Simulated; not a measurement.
# LiZr2N2: one candidate of a structure search, part 3 of 3

The task: take a trial cell of LiZr2N2 to zero force and stress.

DFT PBE, scalar-relativistic, plane waves, PAW. Earlier steps stand in the parts before.

## 5. Final relaxation

The end of the coarse run is made exact in the group found at a tolerance of 0.06 Å and reduced to its primitive cell.

input.yaml reads:

```yaml
crystal:
  lattice:
    - [1.6745610252, 0.9668082587, 7.6834175687]
    - [-1.6745610252, 0.9668082587, 7.6834175687]
    - [0.0, -1.9336165174, 7.6834175687]
  atoms:
    - { symbol: Li, position: [0.5, 0.5, 0.5] }
    - { symbol: Zr, position: [0.7303703667, 0.7303703667, 0.7303703667] }
    - { symbol: Zr, position: [0.2696296333, 0.2696296333, 0.2696296333] }
    - { symbol: "N", position: [0.8994604755, 0.8994604755, 0.8994604755] }
    - { symbol: "N", position: [0.1005395245, 0.1005395245, 0.1005395245] }
basis:
  ecutwfc: 420
kpoints:
  mp_grid: { grid: [12, 12, 12] }
hamiltonian:
  xc: pbe
scf:
  occupations: { method: gaussian, width: 0.1 }
output:
  forces: true
  stress: true
  eigenvalues: true
  write_density: true
  write_potential: true
  elf: true
  volumetric_format: npy
relax:
  adjacent_minimum: "off"
  f_tol: 0.01
  max_steps: 80
  cell: { stress_tol: 0.05 }
```

On the command line:

```bash
dft run input.yaml --threads 1 --pin off --max-ram 2560MiB --backend cpu --events-out ev --progress --plain --runs-dir out
```

Output:

```text
Warning: RAYON_NUM_THREADS=1 ignored (pool sized by the plan → 1); use --threads N
basis.fft_grid_basis auto: the FFT boxes are laid along the combinations [[1, -1, 0], [0, 1, 0], [0, -1, 1]] of the cell's own vectors, 3.349, 7.923 and 3.349 Å long. The dense box has 24×54×24 points. Along the cell's own vectors, as sized, it would have 54×54×54, 5.06 times as many. Of the 12 symmetry operations that the crystal satisfies within crystal.symmetry.tolerance (time reversal apart; of a slab, those that keep its plane) the dense box along the cell's own vectors carries 12, and the one as laid loses 8 of those. basis.fft_grid_basis: typed keeps the cell's own vectors: state it where this run's energies or levels are differenced outside the engine with another run's, or held beside a run that keeps those vectors. Those combinations have planes normal to reciprocal vector 3, as the cell's own vectors have. Each planar average written beside output.write_density, output.write_potential has a row for each plane of the box: 24. The volumetric files lie along those combinations, not along the cell's own vectors: a cube or XSF file states them, and fields.json those of NumPy files.
Engine: dft, aarch64-unknown-linux-gnu
Pseudopotentials: kind: paw
Pseudopotential: Li, paw, valence charge 3, recommended cutoff 420 eV (normal), Li.paw
Pseudopotential: Zr, paw, valence charge 12, recommended cutoff 420 eV (normal), Zr.paw
Pseudopotential: N, paw, valence charge 5, recommended cutoff 420 eV (normal), N.paw
Functional definition: PBE
  parameter kappa = 0.804
  parameter beta = 0.06672455060314922
  exchange = pbe_x(kappa = kappa, mu = beta*pi^2/3)
  correlation = pbe_c(beta = beta)
Crystal: 5 atoms, lattice volume = 74.636 Å³
Basis set: ecut = 420 eV, 1477 PW (Γ), FFT grids on a1−a2, a2, −a2+a3, exchange–correlation on 48×108×48 points (8 copies of the dense FFT grid, shifted against one another)
Bands: 24, of which v1, the nominal top of the filled ones, is band 19 counted from 1 (18 counted from 0)
Symmetry: 12 space group operations
Space group: R-3m (ITA 166), of the structure as read, at distance tolerance 4.2e-5 Å
k-points: 189 of 1728
Non-local potential: Li, projectors of the file, l = 0: 3, l = 1: 2, l = 2: 1
Non-local potential: Zr, projectors of the file, l = 0: 3, l = 1: 2, l = 2: 2, l = 3: 2
Non-local potential: N, projectors of the file, l = 0: 2, l = 1: 2, l = 2: 1
PAW form: soft (Blöchl's): semilocal exchange-correlation on the pseudo side does not see the compensation charge
PAW one-centre angular grid: Li, 110 points (default); XC on 64 Gauss nodes
PAW one-centre angular grid: Zr, 590 points (default); XC on 64 Gauss nodes
PAW one-centre angular grid: N, 110 points (default); XC on 64 Gauss nodes
Initial density: superposition of atomic densities (neutral atoms: chi_scale 0, normalization atom), corrected by the library's trained network
Initial wavefunctions: pseudopotential atomic-orbital guess
Functional: x = pbe(κ = 0.804, μ = 0.2195149727645171), c = pbe(β = 0.06672455060314922)
SCF iter   1: F=—  HF=-9345.624622 eV  |F-HF|=—  |Δ(HF+E_count)|=         —  Δρ=6.99e-3  dr2=8.13e-2  ethr=1.77e-3  ⟨swp⟩=5.2  Hψ=18924  notcnv=0
preconditioner: auto → Kerker (q_TF=auto, 2.427 Å⁻¹)  [metal: Δε(μ)=0.009 eV  Ē_g=7.745 eV  σ=0.100 eV  W_gap=0.05  n_scr=22 (ndim 8)  ℏωp=18.7 eV  f_vac=0.000  D(μ)=1.37/eV (n_scr^D=4)]
SCF iter   2: F=—  HF=-9345.618080 eV  |F-HF|=—  |Δ(HF+E_count)|=   6.54e-3  Δρ=3.97e-3  dr2=2.97e-2  ethr=2.20e-4  ⟨swp⟩=1.0  Hψ=6048  notcnv=0
SCF iter   3: F=—  HF=-9345.615048 eV  |F-HF|=—  |Δ(HF+E_count)|=   3.03e-3  Δρ=2.07e-3  dr2=1.35e-2  ethr=8.01e-5  ⟨swp⟩=2.0  Hψ=5793  notcnv=0
SCF iter   4: F=—  HF=-9345.612937 eV  |F-HF|=—  |Δ(HF+E_count)|=   2.11e-3  Δρ=7.40e-4  dr2=1.00e-3  ethr=3.64e-5  ⟨swp⟩=2.0  Hψ=5393  notcnv=0
SCF iter   5: F=—  HF=-9345.612803 eV  |F-HF|=—  |Δ(HF+E_count)|=   1.34e-4  Δρ=1.81e-4  dr2=7.14e-5  ethr=2.72e-6  ⟨swp⟩=2.0  Hψ=5766  notcnv=0
SCF iter   6: F=—  HF=-9345.612804 eV  |F-HF|=—  |Δ(HF+E_count)|=   1.56e-6  Δρ=5.09e-5  dr2=3.34e-6  ethr=1.93e-7  ⟨swp⟩=2.0  Hψ=5583  notcnv=0  defer=10
SCF iter   7: F=—  HF=-9345.612804 eV  |F-HF|=—  |Δ(HF+E_count)|=   4.05e-7  Δρ=1.31e-5  dr2=1.32e-7  ethr=9.03e-9  ⟨swp⟩=2.0  Hψ=5848  notcnv=0  defer=11
SCF iter   8: F=-9345.612804 eV  HF=-9345.612804 eV  |F-HF|=2.27e-10  |Δ(HF+E_count)|=   1.31e-8  Δρ=3.44e-6  dr2=9.91e-9  ethr=2.70e-10  ⟨swp⟩=10.8  Hψ=27483  notcnv=0
SCF 1 converged in 8 iterations: F = -9345.612804 eV  dr2 = 9.91e-9
relax step   1: F+E_penalty+E_count = -9345.61280392 eV  Δ(F+E_penalty+E_count) = +0.000e0 eV  max|allowed force component| = 9.060e-3 eV/Å  Δτ_max = 0.0000 Å  P = +0.247 GPa  Ω = 74.636 Å³  (8 SCF iters, dr2 threshold 1.00e-7 eV, accepted)
Crystal: 5 atoms, lattice volume = 75.349 Å³
Basis set: ecut = 420 eV, 1513 PW (Γ), FFT grids on a1−a2, a2, −a2+a3, exchange–correlation on 48×108×48 points (8 copies of the dense FFT grid, shifted against one another)
Initial density: handed on by an earlier stage of this run
Initial wavefunctions: those handed on with the density
iter 1 solved again at ethr=3.16e-5 eV; its pass at ethr=3.10e-3 eV (dr2=1.17e-2 eV) is discarded
SCF iter   1: F=—  HF=-9345.605882 eV  |F-HF|=—  |Δ(HF+E_count)|=         —  Δρ=2.43e-3  dr2=1.17e-2  ethr=3.16e-5  ⟨swp⟩=1.0  Hψ=24930  notcnv=0
preconditioner: auto → Kerker (q_TF=auto, 2.423 Å⁻¹)  [metal: Δε(μ)=0.002 eV  Ē_g=7.820 eV  σ=0.100 eV  W_gap=0.01  n_scr=22 (ndim 8)  ℏωp=18.6 eV  f_vac=0.000  D(μ)=1.63/eV (n_scr^D=4)]
SCF iter   2: F=—  HF=-9345.604849 eV  |F-HF|=—  |Δ(HF+E_count)|=   1.03e-3  Δρ=1.20e-3  dr2=3.85e-3  ethr=3.16e-5  ⟨swp⟩=1.3  Hψ=4681  notcnv=0
SCF iter   3: F=—  HF=-9345.604405 eV  |F-HF|=—  |Δ(HF+E_count)|=   4.44e-4  Δρ=6.14e-4  dr2=1.75e-3  ethr=1.04e-5  ⟨swp⟩=1.5  Hψ=5080  notcnv=0
SCF iter   4: F=—  HF=-9345.604118 eV  |F-HF|=—  |Δ(HF+E_count)|=   2.87e-4  Δρ=2.99e-4  dr2=1.16e-4  ethr=4.72e-6  ⟨swp⟩=2.0  Hψ=5810  notcnv=0
SCF iter   5: F=—  HF=-9345.604099 eV  |F-HF|=—  |Δ(HF+E_count)|=   1.90e-5  Δρ=8.26e-5  dr2=8.96e-6  ethr=3.13e-7  ⟨swp⟩=2.0  Hψ=5954  notcnv=0
SCF iter   6: F=—  HF=-9345.604099 eV  |F-HF|=—  |Δ(HF+E_count)|=   4.59e-7  Δρ=2.05e-5  dr2=4.22e-7  ethr=2.42e-8  ⟨swp⟩=2.0  Hψ=5751  notcnv=0
SCF iter   7: F=-9345.604099 eV  HF=-9345.604099 eV  |F-HF|=4.33e-9  |Δ(HF+E_count)|=   2.03e-9  Δρ=4.08e-6  dr2=1.88e-8  ethr=7.05e-10  ⟨swp⟩=8.2  Hψ=26491  notcnv=0
SCF 2 converged in 7 iterations: F = -9345.604099 eV  dr2 = 1.88e-8
relax step   2: F+E_penalty+E_count = -9345.60409861 eV  Δ(F+E_penalty+E_count) = +8.705e-3 eV  max|allowed force component| = 2.657e-1 eV/Å  Δτ_max = 0.0210 Å  P = -0.611 GPa  Ω = 75.349 Å³  energy of the carried Pulay correction = -1.113e-3 eV  (7 SCF iters, dr2 threshold 2.61e-7 eV, rejected (line search))
Crystal: 5 atoms, lattice volume = 75.029 Å³
Basis set: ecut = 420 eV, 1501 PW (Γ), FFT grids on a1−a2, a2, −a2+a3, exchange–correlation on 48×108×48 points (8 copies of the dense FFT grid, shifted against one another)
iter 1 solved again at ethr=4.07e-5 eV; its pass at ethr=3.10e-3 eV (dr2=1.51e-2 eV) is discarded
SCF iter   1: F=—  HF=-9345.614248 eV  |F-HF|=—  |Δ(HF+E_count)|=         —  Δρ=3.07e-3  dr2=1.49e-2  ethr=4.07e-5  ⟨swp⟩=1.2  Hψ=22058  notcnv=0
preconditioner: auto → Kerker (q_TF=auto, 2.425 Å⁻¹)  [metal: Δε(μ)=0.007 eV  Ē_g=7.774 eV  σ=0.100 eV  W_gap=0.04  n_scr=22 (ndim 8)  ℏωp=18.7 eV  f_vac=0.000  D(μ)=1.50/eV (n_scr^D=4)]
SCF iter   2: F=—  HF=-9345.612878 eV  |F-HF|=—  |Δ(HF+E_count)|=   1.37e-3  Δρ=1.39e-3  dr2=3.98e-3  ethr=4.02e-5  ⟨swp⟩=2.0  Hψ=5207  notcnv=0
SCF iter   3: F=—  HF=-9345.612474 eV  |F-HF|=—  |Δ(HF+E_count)|=   4.05e-4  Δρ=6.41e-4  dr2=1.81e-3  ethr=1.08e-5  ⟨swp⟩=1.0  Hψ=4536  notcnv=0
SCF iter   4: F=—  HF=-9345.612183 eV  |F-HF|=—  |Δ(HF+E_count)|=   2.91e-4  Δρ=2.92e-4  dr2=1.10e-4  ethr=4.90e-6  ⟨swp⟩=2.0  Hψ=5895  notcnv=0
SCF iter   5: F=—  HF=-9345.612162 eV  |F-HF|=—  |Δ(HF+E_count)|=   2.06e-5  Δρ=6.34e-5  dr2=1.31e-5  ethr=2.98e-7  ⟨swp⟩=2.1  Hψ=5442  notcnv=0
SCF iter   6: F=—  HF=-9345.612177 eV  |F-HF|=—  |Δ(HF+E_count)|=   1.52e-5  Δρ=2.07e-5  dr2=5.09e-7  ethr=3.54e-8  ⟨swp⟩=2.0  Hψ=5956  notcnv=0
SCF iter   7: F=—  HF=-9345.612177 eV  |F-HF|=—  |Δ(HF+E_count)|=   2.41e-7  Δρ=4.69e-6  dr2=2.85e-8  ethr=1.38e-9  ⟨swp⟩=2.0  Hψ=5804  notcnv=0
SCF iter   8: F=—  HF=-9345.612177 eV  |F-HF|=—  |Δ(HF+E_count)|=  3.38e-10  Δρ=1.28e-6  dr2=1.90e-9  ethr=7.71e-11  ⟨swp⟩=2.0  Hψ=6243  notcnv=0
SCF iter   9: F=—  HF=-9345.612177 eV  |F-HF|=—  |Δ(HF+E_count)|=  6.37e-11  Δρ=2.66e-7  dr2=7.79e-11  ethr=5.13e-12  ⟨swp⟩=2.0  Hψ=5924  notcnv=0
SCF iter  10: F=-9345.612177 eV  HF=-9345.612177 eV  |F-HF|=3.64e-12  |Δ(HF+E_count)|=  7.28e-12  Δρ=7.64e-8  dr2=5.77e-12  ethr=1.00e-12  ⟨swp⟩=5.0  Hψ=18635  notcnv=0
SCF 3 converged in 10 iterations: F = -9345.612177 eV  dr2 = 5.77e-12
relax step   3: F+E_penalty+E_count = -9345.61217706 eV  Δ(F+E_penalty+E_count) = +6.269e-4 eV  max|allowed force component| = 1.073e-2 eV/Å  Δτ_max = 0.0070 Å  P = -0.162 GPa  Ω = 75.029 Å³  energy of the carried Pulay correction = -6.166e-4 eV  (10 SCF iters, rejected (line search))
Crystal: 5 atoms, lattice volume = 74.830 Å³
Basis set: ecut = 420 eV, 1489 PW (Γ), FFT grids on a1−a2, a2, −a2+a3, exchange–correlation on 48×108×48 points (8 copies of the dense FFT grid, shifted against one another)
iter 1 solved again at ethr=6.58e-7 eV; its pass at ethr=3.10e-3 eV (dr2=2.44e-4 eV) is discarded
SCF iter   1: F=—  HF=-9345.612684 eV  |F-HF|=—  |Δ(HF+E_count)|=         —  Δρ=5.30e-4  dr2=2.20e-4  ethr=6.58e-7  ⟨swp⟩=2.2  Hψ=24097  notcnv=0
preconditioner: auto → Kerker (q_TF=auto, 2.426 Å⁻¹)  [metal: Δε(μ)=0.004 eV  Ē_g=7.811 eV  σ=0.100 eV  W_gap=0.02  n_scr=22 (ndim 8)  ℏωp=18.7 eV  f_vac=0.000  D(μ)=1.57/eV (n_scr^D=4)]
SCF iter   2: F=—  HF=-9345.612656 eV  |F-HF|=—  |Δ(HF+E_count)|=   2.86e-5  Δρ=2.07e-4  dr2=1.96e-5  ethr=5.95e-7  ⟨swp⟩=2.0  Hψ=6001  notcnv=0
SCF iter   3: F=—  HF=-9345.612668 eV  |F-HF|=—  |Δ(HF+E_count)|=   1.20e-5  Δρ=1.09e-4  dr2=7.96e-6  ethr=5.30e-8  ⟨swp⟩=1.6  Hψ=5279  notcnv=0
SCF iter   4: F=—  HF=-9345.612669 eV  |F-HF|=—  |Δ(HF+E_count)|=   7.73e-7  Δρ=1.67e-5  dr2=2.03e-7  ethr=2.15e-8  ⟨swp⟩=2.0  Hψ=5956  notcnv=0
SCF iter   5: F=—  HF=-9345.612668 eV  |F-HF|=—  |Δ(HF+E_count)|=   8.60e-7  Δρ=6.08e-6  dr2=4.25e-8  ethr=5.50e-10  ⟨swp⟩=2.0  Hψ=6847  notcnv=0
SCF iter   6: F=—  HF=-9345.612668 eV  |F-HF|=—  |Δ(HF+E_count)|=   4.52e-9  Δρ=1.10e-6  dr2=1.42e-9  ethr=1.15e-10  ⟨swp⟩=2.0  Hψ=5889  notcnv=0
SCF iter   7: F=—  HF=-9345.612668 eV  |F-HF|=—  |Δ(HF+E_count)|=  5.46e-11  Δρ=3.48e-7  dr2=1.04e-10  ethr=3.84e-12  ⟨swp⟩=2.1  Hψ=7105  notcnv=0
SCF iter   8: F=-9345.612668 eV  HF=-9345.612668 eV  |F-HF|=3.64e-12  |Δ(HF+E_count)|=  1.82e-12  Δρ=5.70e-8  dr2=4.60e-12  ethr=1.00e-12  ⟨swp⟩=5.1  Hψ=17969  notcnv=0
SCF 4 converged in 8 iterations: F = -9345.612668 eV  dr2 = 4.60e-12
relax step   4: F+E_penalty+E_count = -9345.61266765 eV  Δ(F+E_penalty+E_count) = +1.363e-4 eV  max|allowed force component| = 7.779e-3 eV/Å  Δτ_max = 0.0022 Å  P = +0.024 GPa  Ω = 74.830 Å³  energy of the carried Pulay correction = -3.041e-4 eV  (8 SCF iters, accepted)
Initial wavefunctions: pseudopotential atomic-orbital guess (no wavefunctions were taken with the density)
iter 1 solved again at ethr=5.65e-8 eV; its pass at ethr=3.10e-3 eV (dr2=2.09e-5 eV) is discarded
SCF iter   1: F=—  HF=-9345.612951 eV  |F-HF|=—  |Δ(HF+E_count)|=         —  Δρ=1.39e-5  dr2=1.46e-8  ethr=5.65e-8  ⟨swp⟩=3.0  Hψ=31093  notcnv=0
preconditioner: auto → Kerker (q_TF=auto, 2.426 Å⁻¹)  [metal: Δε(μ)=0.004 eV  Ē_g=7.808 eV  σ=0.100 eV  W_gap=0.02  n_scr=22 (ndim 8)  ℏωp=18.7 eV  f_vac=0.000  D(μ)=1.57/eV (n_scr^D=4)]
SCF iter   2: F=—  HF=-9345.612963 eV  |F-HF|=—  |Δ(HF+E_count)|=   1.15e-5  Δρ=7.04e-6  dr2=3.23e-9  ethr=3.95e-11  ⟨swp⟩=2.1  Hψ=7841  notcnv=0
SCF iter   3: F=—  HF=-9345.612963 eV  |F-HF|=—  |Δ(HF+E_count)|=   1.49e-7  Δρ=2.09e-6  dr2=2.63e-10  ethr=8.73e-12  ⟨swp⟩=2.0  Hψ=6060  notcnv=0
SCF iter   4: F=-9345.612963 eV  HF=-9345.612963 eV  |F-HF|=1.82e-11  |Δ(HF+E_count)|=   1.22e-8  Δρ=1.20e-7  dr2=3.31e-12  ethr=1.00e-12  ⟨swp⟩=6.4  Hψ=21244  notcnv=0
SCF 5 converged in 4 iterations: F = -9345.612963 eV  dr2 = 3.31e-12
relax step   5: F+E_penalty+E_count = -9345.61296294 eV  Δ(F+E_penalty+E_count) = -2.953e-4 eV  max|allowed force component| = 7.724e-3 eV/Å  Δτ_max = 0.0000 Å  P = +0.030 GPa  Ω = 74.830 Å³  stress off target by 4.97e-2 GPa  SCF on the basis re-selected at this cell (its energy is not comparable with the rows above)  (4 SCF iters)
basis re-selected at this cell: Δ(F+E_penalty+E_count) = -2.953e-4 eV, ΔP = +0.006 GPa vs the last step (what re-selecting the basis moved, of the pressure what is left beyond the Pulay correction that the steps carried, after the strain that the cell walked since its last selection, with what the two solves' SCF thresholds leave and, on support functions, any second-order correction that the steps lacked; it is no measure of the basis error at this ecutwfc). This SCF's stress stands 4.97e-2 GPa from its target on what of the cell is left free (relax.cell.stress_tol is 5.00e-2 GPa) and its largest allowed force component is 7.72e-3 eV/Å (relax.f_tol is 1.00e-2 eV/Å): within both
SCF converged after 4 iterations
Free energy (F): -9345.612963 eV
Harris-Foulkes:  -9345.612963 eV  (|F-HF|=1.82e-11)
Internal energy: -9345.605115 eV  (E = F + TS)
E sigma→0 (E₀):  -9345.609039 eV
Entropy (-TS):   -0.007847 eV (-1.569 meV/atom)
Fermi energy:    10.912386 eV
--- Per-component energies (eV) ---
  E_band       = -316.960278
  E_kinetic    = 949.255712
  E_local      = -2048.315412  (includes V_loc(G=0)·N_el)
  E_nonlocal   = 214.460597
  E_hartree    = 663.695698
  E_xc         = -455.687986
  E_vxc        = -550.209435  (∫ρ·V_xc dr)
  E_paw        = -6181.891031  (= ΣΔE_a)
  E_vpaw       = -209.543424  (= ΣTr[D̂ρ^β])
  E_aug_tail   = 0.000239  (compensation charges beyond the density's cutoff)
  E_ewald      = -2487.122931
  E_smearing   = -0.007847  (= −TS)
  E_closure    = 0.000000  (closes the sum)
  Σ components = -9345.612963   (vs F -9345.612963, Δ=0.00e0)
--- Forces (eV/Å), atoms counted from 1 ---
  atom   1  Li     0.00000000     0.00000000     0.00000000
  atom   2  Zr    -0.00000000     0.00000000    -0.00772390
  atom   3  Zr     0.00000000    -0.00000000     0.00772390
  atom   4  N     -0.00000000     0.00000000    -0.00651566
  atom   5  N      0.00000000    -0.00000000     0.00651566
  max |Σ_I F_I| component: 0.00e0 eV/Å
--- Stress (GPa, compression-positive) ---
        0.020331       0.000000       0.000000
        0.000000       0.020331      -0.000000
        0.000000      -0.000000       0.049711
  P = ⅓ Tr σ = 0.0301 GPa (0.301 kbar)
--- Band table (eV; the first three rows and the last of 189) ---
  k-point 0: bands = ["-38.1027", "-38.0816", "-35.7019", "-16.3164", "-16.1191", "-15.9431", "-15.9431", "-15.9220", "-15.9220", "-3.5447", "-3.3100", "5.5789", "6.6570", "6.6570", "6.7416", "6.7416", "6.8568", "8.7575", "13.0385", "13.0385", "13.2389", "13.2389", "13.4783", "14.1612"]
  k-point 1: bands = ["-38.0980", "-38.0775", "-35.7017", "-16.3060", "-16.1279", "-15.9797", "-15.9704", "-15.9537", "-15.9312", "-3.4874", "-3.2632", "5.6560", "6.5336", "6.5889", "6.7117", "6.8191", "6.9491", "8.9479", "12.7077", "12.8828", "13.0063", "13.3216", "13.7974", "14.3834"]
  k-point 2: bands = ["-38.0850", "-38.0664", "-35.7009", "-16.2790", "-16.1895", "-16.1067", "-16.0317", "-15.9826", "-15.9566", "-3.3400", "-3.1445", "5.8193", "6.2362", "6.4284", "6.8639", "7.0162", "7.1921", "9.2889", "12.1286", "12.5356", "12.7112", "13.4111", "13.8503", "14.7696"]
  k-point 188: bands = ["-38.1024", "-38.0819", "-35.7019", "-16.3123", "-16.1234", "-15.9429", "-15.9429", "-15.9221", "-15.9221", "-3.4794", "-3.3763", "5.6212", "6.6886", "6.6886", "6.6941", "6.7120", "6.7120", "9.0282", "12.8291", "12.9861", "12.9861", "13.2394", "13.2394", "14.5343"]
--- Relaxed structure (4 steps of the walk, 2 accepted, 1 SCFs on fresh bases) ---
  F+E_penalty+E_count = -9345.61296294 eV   max|allowed force component| = 7.724e-3 eV/Å   (the final SCF, on the basis selected at the relaxed cell)
  cell:  # Å, volume = 74.8295 Å³
    - [1.6752212567998466, 0.9671894435655747, 7.697291563225581]
    - [-1.6752212567998466, 0.9671894435655747, 7.697291563225581]
    - [-5.849928073056027e-34, -1.9343788871311494, 7.697291563225581]
  atoms:
    - { symbol: Li, position: [0.5000000000000001, 0.5000000000000001, 0.5000000000000001] }
    - { symbol: Zr, position: [0.7303457538872817, 0.7303457538872817, 0.7303457538872817] }
    - { symbol: Zr, position: [0.26965424611271843, 0.26965424611271843, 0.26965424611271843] }
    - { symbol: N, position: [0.8995546360036345, 0.8995546360036345, 0.8995546360036345] }
    - { symbol: N, position: [0.10044536399636578, 0.10044536399636578, 0.10044536399636578] }
```

It took 2.3 min on 1 thread of Arm Neoverse V1, shared host; peak memory 0.56 GiB.

The steps of the relaxation:

| step | energy from step 1 (eV/cell) | largest force component (eV/Å) | pressure (GPa) | volume (Å³) |
| --- | --- | --- | --- | --- |
| 1 | 0.0000 | 0.0091 | 0.25 | 74.64 |
| 2 | 0.0087 | 0.2657 | -0.61 | 75.35 |
| 3 | 0.0006 | 0.0107 | -0.16 | 75.03 |
| 4 | 0.0001 | 0.0078 | 0.02 | 74.83 |
| 5 | -0.0002 | 0.0077 | 0.03 | 74.83 |

Step 1 is the start. Step 5 repeats the geometry before it on a plane-wave basis chosen anew for that cell, so its energy need not be comparable with the rows above. Steps 2, 3 were tried and not accepted.

Lengths and angles in the start's conventional setting:

|  | before | after | change |
| --- | --- | --- | --- |
| a (Å) | 3.349 | 3.350 | 0.0 % |
| b (Å) | 3.349 | 3.350 | 0.0 % |
| c (Å) | 23.050 | 23.092 | +0.2 % |
| volume (Å³/atom) | 14.93 | 14.97 | +0.3 % |
| shortest distance (Å) | 2.112 | 2.112 | 0.0 % |
| space group (0.01 Å) | R-3m | R-3m | same |

The run keeps the 12 symmetry operations of the start, so it could not have lowered the symmetry.

The maps below are laid out on this run's own conventional cell (a, b, c = 3.350, 3.350, 23.092 Å).

Density in a lattice plane of the grid's cell (edges 3.35 and 23.09 Å, at 0.000 of the third edge), which holds Li and Zr and N.

Values in e/Å³, 12 rows by 6 columns:
```
2.82 1.31 0.38 0.35 0.38 1.31
0.06 0.05 0.05 0.05 0.04 0.05
4.14 2.07 0.39 0.37 0.39 2.08
0.18 0.15 0.12 0.11 0.12 0.15
0.09 0.13 0.37 0.70 0.37 0.13
8.75 0.87 0.05 0.05 0.05 0.87
0.09 0.13 0.37 0.70 0.37 0.13
0.18 0.15 0.12 0.11 0.12 0.15
4.14 2.08 0.39 0.37 0.39 2.07
0.06 0.05 0.04 0.05 0.05 0.05
2.82 1.31 0.38 0.35 0.38 1.31
0.08 0.09 0.12 0.15 0.12 0.09
```
Columns run along the first of these edges and rows up along the second, over one cell in 6 and 12 even steps from the bottom left corner. Atoms in the plane (fractional): Li at (0.00, 0.50), Zr at (0.00, 0.73), Zr at (0.00, 0.27), N at (0.00, 0.90), N at (0.00, 0.10).

ELF in the same plane.

Ten even steps from '0' (0.03) to '9' (0.95):
```
521412
083038
541014
003530
872627
750205
762126
211211
015651
940004
015651
211211
762126
750205
872627
003530
541014
083038
521412
344544
```
Columns run along the first of these edges and rows up along the second, over one cell in 6 and 20 even steps from the bottom left corner. Atoms in the plane (fractional): Li at (0.00, 0.50), Zr at (0.00, 0.73), Zr at (0.00, 0.27), N at (0.00, 0.90), N at (0.00, 0.10).

Both are smooth fields of the valence electrons: close to the nuclei they are not physical.

The highest ELF values outside the cores: 0.84 beside N, off the lines to its neighbours, 0.7 Å from N; 0.84 in the shell around N, 0.7 Å from N; 0.78 between the atoms, 1.9 Å from Zr.

## 6. What came out

The summary covers parts 1 to 3. Changes of volume or cell count from the first structure of part 1.

| quantity | value |
| --- | --- |
| symmetry at the end (tolerance 0.05 Å) | space group R-3m (No. 166) |
| conventional cell | a = 3.350 Å, b = 3.350 Å, c = 23.092 Å, α = 90.00°, β = 90.00°, γ = 120.00° |
| volume | 14.97 Å³/atom |
| energy over the elements (uncorrected; H, N, O, F and Cl as molecules) | -1.05 eV/atom |
| gap on the mesh | none (metal) |

**Reading.** The symmetry goes from space group C2/m (No. 12) to space group R-3m (No. 166), and the volume per atom grows by 37.7 % from the first guess. A negative formation energy is needed for stability but isn't enough; other structures and compounds were not set against it here. No finished test with a distortion of lower symmetry is shown, so the end may be a saddle point. A spin-polarised run here lost its starting moments, which speaks against magnetism, though one start doesn't rule it out. Other magnetic orders were not searched.
